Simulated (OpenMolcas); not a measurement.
**Pm³⁺ among point charges: CASSCF levels and susceptibility**

Aim: the splitting of the states of Pm³⁺ in the field of 3 point charges, its lowest levels with spin-orbit coupling and its magnetic susceptibility.

The numbers are computed with OpenMolcas 26.06 (state-averaged CASSCF, spin-orbit coupling by RASSI with atomic mean-field integrals), except any that are marked as measured or tabulated.

### Step 1. Starting point

| Item | Value |
| --- | --- |
| Species | Pm³⁺ (promethium, Z = 61, 58 electrons) |
| Basis | ANO-RCC-VDZP [7s6p4d2f1g], 68 functions |
| Scalar Hamiltonian | DKH2, point nucleus |
| Inactive shells | 1s 2s 2p 3s 3p 3d 4s 4p 4d 5s 5p |
| Active space | 4 electrons in 7 orbitals (4f) |
| Some configurations of this space | 4f4 |
| Orbitals | optimised for the highest spin of each parity, averaged over all roots |

Outer shells as boxes (Hund's rule):

4f4
```
4f [↑ ][↑ ][↑ ][↑ ][  ][  ][  ]
```

The ion sits among 3 point charges of -1 e arranged as a planar triangle (D3h), 2.49 Å from the ion.

The work runs as a chain of OpenMolcas steps in one folder; each step below is one input file. Labels, J, g values, rates, χT and fits are worked out afterwards by a script from the matrices that RASSI stores.

### Step 2. GATEWAY and SEWARD: basis and integrals

a.inp reads:

```
&GATEWAY
Coord
1

Pm 0.0 0.0 0.0
Basis=ANO-RCC-VDZP
Group=NoSym
NoMove
AngMom=0.0 0.0 0.0
AMFI
XField
3 Angstrom 0
2.490000 0.000000 0.000000 -1.000000
-1.245000 2.156403 0.000000 -1.000000
-1.245000 -2.156403 0.000000 -1.000000
&SEWARD
```

Launch:

```console
OMP_NUM_THREADS=1 MOLCAS_MEM=2252 MOLCAS_PROJECT=a pymolcas a.inp > a.log
```

Log:

```text
Basis set label: PM.ANO-RCC...7S6P4D2F1G.

      Electronic valence basis set:
      ------------------
      Associated Effective Charge  61.000000 au
      Associated Actual Charge     61.000000 au
      Nuclear Model: Point charge

      Shell  nPrim  nBasis  Cartesian Spherical Contaminant
         s      25       7        X
         p      22       6        X
         d      15       4                 X
         f      11       2                 X
         g       4       1                 X
                  Relativistic Douglas-Kroll-Hess integrals:
                    - DKH order of Hamiltonian: 2
                    - DKH order of Properties : 0
                  Atomic mean-field integrals
```

### Step 3. Reference wave functions, quintets, 35 roots

a.inp reads:

```
&RASSCF
FileOrb=start.orb
Symmetry=1
Spin=5
nActEl=4 0 0
Inactive=27
Ras2=7
CIRoot=35 35 1
SDav=35
CIMx=300
Iter=120 100
PrWF=0.3
OrbListing=Nothing
MaxOrb=0
>>> COPY $Project.JobIph JOB001
```

Launch:

```console
OMP_NUM_THREADS=1 MOLCAS_MEM=2252 MOLCAS_PROJECT=a pymolcas a.inp > a.log
```

start.orb holds the contracted functions of the basis, ordered by shell, or the orbitals of the step before.

Log, cut to the lines that bear on the results:

```text
[...]
      Number of active orbitals                  7
[...]
      Spin quantum number                      2.0
[...]
      Active orbitals                            7
[...]
      Number of CSFs                            35
      Number of root(s) required                35
[...]
      Convergence after 10 iterations
[...]
      Natural orbitals and occupation numbers for root  1
      sym 1:   0.491341   0.499960   0.500092   0.999785   0.500092   0.499960   0.508770
      Natural orbitals and occupation numbers for root  2
      sym 1:   0.500915   0.500000   0.500000   1.000000   0.500000   0.500000   0.499085
      Natural orbitals and occupation numbers for root  3
      sym 1:   0.479621   0.520379   1.000000   0.000393   0.999607   0.479489   0.520511
::    RASSCF root number  1 Total energy: -10012.81354030
::    RASSCF root number  2 Total energy: -10012.81353979
::    RASSCF root number  3 Total energy: -10012.81308474
[...]
::    RASSCF root number 27 Total energy: -10012.70352165
::    RASSCF root number 28 Total energy: -10012.70352165
::    RASSCF root number 29 Total energy: -10012.70335171
::    RASSCF root number 30 Total energy: -10012.70328717
```

### Step 4. Reference wave functions, triplets, 162 roots

a.inp reads:

```
&RASSCF
FileOrb=start.orb
Symmetry=1
Spin=3
nActEl=4 0 0
Inactive=27
Ras2=7
CIRoot=162 162 1
SDav=210
CIMx=300
Iter=120 100
PrWF=0.3
OrbListing=Nothing
MaxOrb=0
CIOnly
>>> COPY $Project.JobIph JOB002
```

Log, cut to the lines that bear on the results:

```text
[...]
      Number of active orbitals                  7
[...]
      Spin quantum number                      1.0
[...]
      Active orbitals                            7
[...]
      Number of CSFs                           210
      Number of root(s) required               162
[...]
      Natural orbitals and occupation numbers for root  1
      sym 1:   0.534160   0.579747   0.596743   0.572447   0.596743   0.579747   0.540414
      Natural orbitals and occupation numbers for root  2
      sym 1:   0.534803   0.577530   0.598135   0.597766   0.593901   0.555797   0.542067
      Natural orbitals and occupation numbers for root  3
      sym 1:   0.534854   0.577816   0.593999   0.555661   0.598051   0.597616   0.542003
::    RASSCF root number  1 Total energy: -10012.73026921
::    RASSCF root number  2 Total energy: -10012.73024977
::    RASSCF root number  3 Total energy: -10012.73024977
[...]
::    RASSCF root number 27 Total energy: -10012.69945203
::    RASSCF root number 28 Total energy: -10012.69945203
::    RASSCF root number 29 Total energy: -10012.69868370
::    RASSCF root number 30 Total energy: -10012.69863046
```

CIOnly: the orbitals of an earlier block are kept, and only the CI is solved.

### Step 5. CASSCF: singlets, 162 roots

a.inp reads:

```
&RASSCF
FileOrb=start.orb
Symmetry=1
Spin=1
nActEl=4 0 0
Inactive=27
Ras2=7
CIRoot=162 162 1
SDav=196
CIMx=300
Iter=120 100
PrWF=0.3
OrbListing=Nothing
MaxOrb=0
CIOnly
>>> COPY $Project.JobIph JOB003
```

Log, cut to the lines that bear on the results:

```text
[...]
      Number of active orbitals                  7
[...]
      Spin quantum number                      0.0
[...]
      Active orbitals                            7
[...]
      Number of CSFs                           196
      Number of root(s) required               162
[...]
      Natural orbitals and occupation numbers for root  1
      sym 1:   0.401244   0.688215   0.416359   0.964356   0.416360   0.688215   0.425251
      Natural orbitals and occupation numbers for root  2
      sym 1:   0.215383   0.380796   0.653404   0.899359   0.731214   0.635078   0.484767
      Natural orbitals and occupation numbers for root  3
      sym 1:   0.213189   0.736924   0.660863   0.898649   0.408673   0.628329   0.453373
::    RASSCF root number  1 Total energy: -10012.68084592
::    RASSCF root number  2 Total energy: -10012.68078062
::    RASSCF root number  3 Total energy: -10012.68078062
[...]
::    RASSCF root number 27 Total energy: -10012.65247605
::    RASSCF root number 28 Total energy: -10012.65247605
::    RASSCF root number 29 Total energy: -10012.65169627
::    RASSCF root number 30 Total energy: -10012.65169627
```

CIOnly: the orbitals of an earlier block are kept, and only the CI is solved.

### Step 6. RASSI: spin-orbit coupling between the states

a.inp reads:

```
&RASSI
NrOfJobIphs=3 32 106 31
1 2 3 4 5 6 7 8 9 10 11 12 13 14 15 16 17 18 19 20 21 22 23 24 25 26 27
28 29 30 31 32
1 2 3 4 5 6 7 8 9 10 11 12 13 14 15 16 17 18 19 20 21 22 23 24 25 26 27
28 29 30 31 32 33 34 35 36 37 38 39 40 41 42 43 44 45 46 47 48 49 50 51
52 53 54 55 56 57 58 59 60 61 62 63 64 65 66 67 68 69 70 71 72 73 74 75
76 77 78 79 80 81 82 83 84 85 86 87 88 89 90 91 92 93 94 95 96 97 98 99
100 101 102 103 104 105 106
1 2 3 4 5 6 7 8 9 10 11 12 13 14 15 16 17 18 19 20 21 22 23 24 25 26 27
28 29 30 31
IphNames
JOB001
JOB002
JOB003
EJob
SpinOrbit
DIPRint=1.0
SOCoupling=1000.0
Subsets=2
Property=9
'ANGMOM' 1 'ANGMOM' 2 'ANGMOM' 3 'MLTPL  1' 1 'MLTPL  1' 2 'MLTPL  1' 3
'AMFI' 1 'AMFI' 2 'AMFI' 3
SOProperty=3
'ANGMOM' 1 'ANGMOM' 2 'ANGMOM' 3
```

Launch:

```console
OMP_NUM_THREADS=1 MOLCAS_MEM=2252 MOLCAS_PROJECT=a pymolcas a.inp > a.log
```

Log, cut to the lines that bear on the results:

```text
SPIN-FREE ENERGIES:
  (Shifted by EMIN (a.u.) =     -10012.8135403026)
 SF State       Relative EMIN(au)   Rel lowest level(eV)    D:o, cm**(-1)      L_eff
     1             0.0000000000        0.0000000000              0.0000         6.0
     2             0.0000005133        0.0000139676              0.1127         6.0
     3             0.0004555617        0.0123964660             99.9842         6.0
     4             0.0004555617        0.0123964660             99.9842         6.0
     5             0.0008141123        0.0221531247            178.6770         6.0
     6             0.0008141123        0.0221531247            178.6770         6.0
     7             0.0011133118        0.0302947588            244.3437         6.0
     8             0.0012340236        0.0335794936            270.8369         6.0
     9             0.0015039151        0.0409236146            330.0712         6.0
    10             0.0015039151        0.0409236146            330.0712         6.0
[...]
Eigenvalues of complex Hamiltonian:
   -----------------------------------
  (Shifted by EMIN (a.u.) =     -10012.8135403026)
 SO State       Relative EMIN(au)   Rel lowest level(eV)    D:o, cm**(-1)     J-value
     1            -0.0197419685        0.0000000000              0.0000         1.6
     2            -0.0197419685        0.0000000000              0.0000         1.6
     3            -0.0191790919        0.0153166539            123.5371         2.9
     4            -0.0191314061        0.0166142501            134.0030         2.9
     5            -0.0186681619        0.0292197680            235.6733         3.5
     6            -0.0186681619        0.0292197670            235.6733         3.5
     7            -0.0182910777        0.0394807503            318.4337         3.9
     8            -0.0182910777        0.0394807514            318.4337         3.9
     9            -0.0181442999        0.0434747778            350.6477         4.0
    10            -0.0124779033        0.1976652850           1594.2780         1.8
    11            -0.0124779033        0.1976652850           1594.2780         1.8
[...]
```

Time for these steps: 1.8 min (1 thread, shared host).

Spin-free states:

| state | degeneracy | E (cm-1) | free-ion L (%) |
| --- | --- | --- | --- |
| quintet | 2 | 0 | I (100) |
| 5E | 2 | 100 | I (100) |
| 5E | 2 | 179 | I (100) |
| 5A2 | 1 | 244 | I (100) |
| 5A1 | 1 | 271 | I (100) |
| 5E | 2 | 330 | I (100) |
| 5E | 2 | 380 | I (100) |
| 5A1 | 1 | 399 | I (100) |
| 5A2 | 1 | 15230 | F (100) |
| 5E | 2 | 15249 | F (100) |
| 5E | 2 | 15334 | F (100) |
| 5A1 | 1 | 15403 | S (100) |
| 5A2 | 1 | 15627 | F (99) |
| 5A1 | 1 | 15644 | F (99) |
| 3A2 | 1 | 18276 | K (100) |
| 3E | 2 | 18280 | K (100) |
| 3E | 2 | 18292 | K (100) |
| 3A1 | 1 | 18310 | K (100) |
| 3A2 | 1 | 18313 | K (100) |
| 3E | 2 | 18336 | K (100) |
| 3E | 2 | 18365 | K (100) |
| triplet | 2 | 18399 | K (100) |
| 3E | 2 | 18436 | K (100) |
| 3E | 2 | 23048 | H (100) |

With spin-orbit coupling:

```json
{"E (cm-1)": "0.0", "Degeneracy": "2", "Label": "E", "2S+1": "5", "J": "4.00", "abs mJ (%)": "4 (100)", "g": "0.00 0.00 4.72"}
{"E (cm-1)": "123.5", "Degeneracy": "1", "Label": "A2", "2S+1": "5", "J": "4.00", "abs mJ (%)": "3 (100)", "g": ""}
{"E (cm-1)": "134.0", "Degeneracy": "1", "Label": "A1", "2S+1": "5", "J": "4.00", "abs mJ (%)": "3 (100)", "g": ""}
{"E (cm-1)": "235.7", "Degeneracy": "2", "Label": "E", "2S+1": "5", "J": "4.00", "abs mJ (%)": "2 (100)", "g": "0.00 0.00 2.23"}
{"E (cm-1)": "318.4", "Degeneracy": "2", "Label": "E", "2S+1": "5", "J": "4.00", "abs mJ (%)": "1 (100)", "g": "0.00 0.00 1.08"}
{"E (cm-1)": "350.6", "Degeneracy": "1", "Label": "A1", "2S+1": "5", "J": "4.00", "abs mJ (%)": "0 (100)", "g": ""}
{"E (cm-1)": "1594", "Degeneracy": "2", "Label": "E", "2S+1": "5", "J": "5.00", "abs mJ (%)": "5 (100)", "g": "0.00 0.00 8.91"}
{"E (cm-1)": "1691", "Degeneracy": "2", "Label": "E", "2S+1": "5", "J": "5.00", "abs mJ (%)": "4 (100)", "g": "0.00 0.00 7.15"}
{"E (cm-1)": "1775", "Degeneracy": "1", "Label": "A2", "2S+1": "5", "J": "5.00", "abs mJ (%)": "3 (100)", "g": ""}
{"E (cm-1)": "1781", "Degeneracy": "1", "Label": "A1", "2S+1": "5", "J": "5.00", "abs mJ (%)": "3 (100)", "g": ""}
{"E (cm-1)": "1844", "Degeneracy": "2", "Label": "E", "2S+1": "5", "J": "5.00", "abs mJ (%)": "2 (100)", "g": "0.00 0.00 3.60"}
{"E (cm-1)": "1884", "Degeneracy": "2", "Label": "E", "2S+1": "5", "J": "5.00", "abs mJ (%)": "1 (100)", "g": "0.00 0.00 1.82"}
{"E (cm-1)": "1897", "Degeneracy": "1", "Label": "A2", "2S+1": "5", "J": "5.00", "abs mJ (%)": "0 (100)", "g": ""}
{"E (cm-1)": "3349", "Degeneracy": "1", "Label": "A2", "2S+1": "5", "J": "6.00", "abs mJ (%)": "6 (100)", "g": ""}
{"E (cm-1)": "3349", "Degeneracy": "1", "Label": "A1", "2S+1": "5", "J": "6.00", "abs mJ (%)": "6 (100)", "g": ""}
{"E (cm-1)": "3428", "Degeneracy": "2", "Label": "E", "2S+1": "5", "J": "6.00", "abs mJ (%)": "5 (100)", "g": "0.00 0.00 10.69"}
{"E (cm-1)": "3503", "Degeneracy": "2", "Label": "E", "2S+1": "5", "J": "6.00", "abs mJ (%)": "4 (100)", "g": "0.00 0.00 8.57"}
{"E (cm-1)": "3563", "Degeneracy": "1", "Label": "A1", "2S+1": "5", "J": "6.00", "abs mJ (%)": "3 (100)", "g": ""}
{"E (cm-1)": "3569", "Degeneracy": "1", "Label": "A2", "2S+1": "5", "J": "6.00", "abs mJ (%)": "3 (100)", "g": ""}
{"E (cm-1)": "3611", "Degeneracy": "2", "Label": "E", "2S+1": "5", "J": "6.00", "abs mJ (%)": "2 (100)", "g": "0.00 0.00 4.32"}
{"E (cm-1)": "3638", "Degeneracy": "2", "Label": "E", "2S+1": "5", "J": "6.00", "abs mJ (%)": "1 (100)", "g": "0.00 0.00 2.17"}
{"E (cm-1)": "3647", "Degeneracy": "1", "Label": "A1", "2S+1": "5", "J": "6.00", "abs mJ (%)": "0 (100)", "g": ""}
{"E (cm-1)": "5215", "Degeneracy": "2", "Label": "E", "2S+1": "5", "J": "7.00", "abs mJ (%)": "7 (100)", "g": "0.00 0.00 16.44"}
{"E (cm-1)": "5287", "Degeneracy": "2", "Label": "", "2S+1": "5", "J": "7.00", "abs mJ (%)": "6 (100)", "g": "0.00 0.00 14.13"}
```

The table of states holds 24 of 105 computed; the rest, higher up, is left out. Labels of spin-orbit levels are those of the rotation subgroup (D3 for D3h). Principal g values are given for doublets only; a zero marks a field direction without first-order Zeeman splitting.

Powder χT (cm³ K/mol): 0.70 at 2 K, 0.71 at 5 K, 0.72 at 10 K, 0.75 at 20 K, 0.81 at 50 K, 0.88 at 100 K, 0.92 at 150 K, 0.95 at 200 K, 0.97 at 250 K, 0.99 at 300 K.

Stevens parameters of the J = 4 multiplet, 351 cm⁻¹ wide (cm⁻¹): B20 = -7.144e+00, B40 = 1.210e-02, B60 = -1.551e-04, B66 = 2.074e-03.

### Step 7. Outcome

| quantity | value |
| --- | --- |
| method | CASSCF |
| spin-free ground state | quintet, 2-fold in its orbital part |
| first state of the same spin within the active space | 5E at 99.9 cm⁻¹ |
| lowest level | 2-fold E, g = 0.00, 0.00, 4.72 |
| next level | 123.5 cm⁻¹ |
| χT at 300 K | 0.99 cm³ K/mol |
| effective moment at 300 K | 2.81 μB |

What this shows: The spin-free ground state (quintet) comes to 100 % from free-ion I terms and keeps the highest spin of the shell. The triplets, singlets rest on orbitals optimised for another spin in at least one step, which raises them against the optimised states. Not all states of the active space went into the spin-orbit step. High states of lower spin are left out of the spin-orbit mixing, and CASSCF puts spin-flip levels too high. Point charges carry no covalency, so the field is a model and not that of real ligands.

The OpenMolcas run behind this took 1.8 min on one thread (processor not recorded).
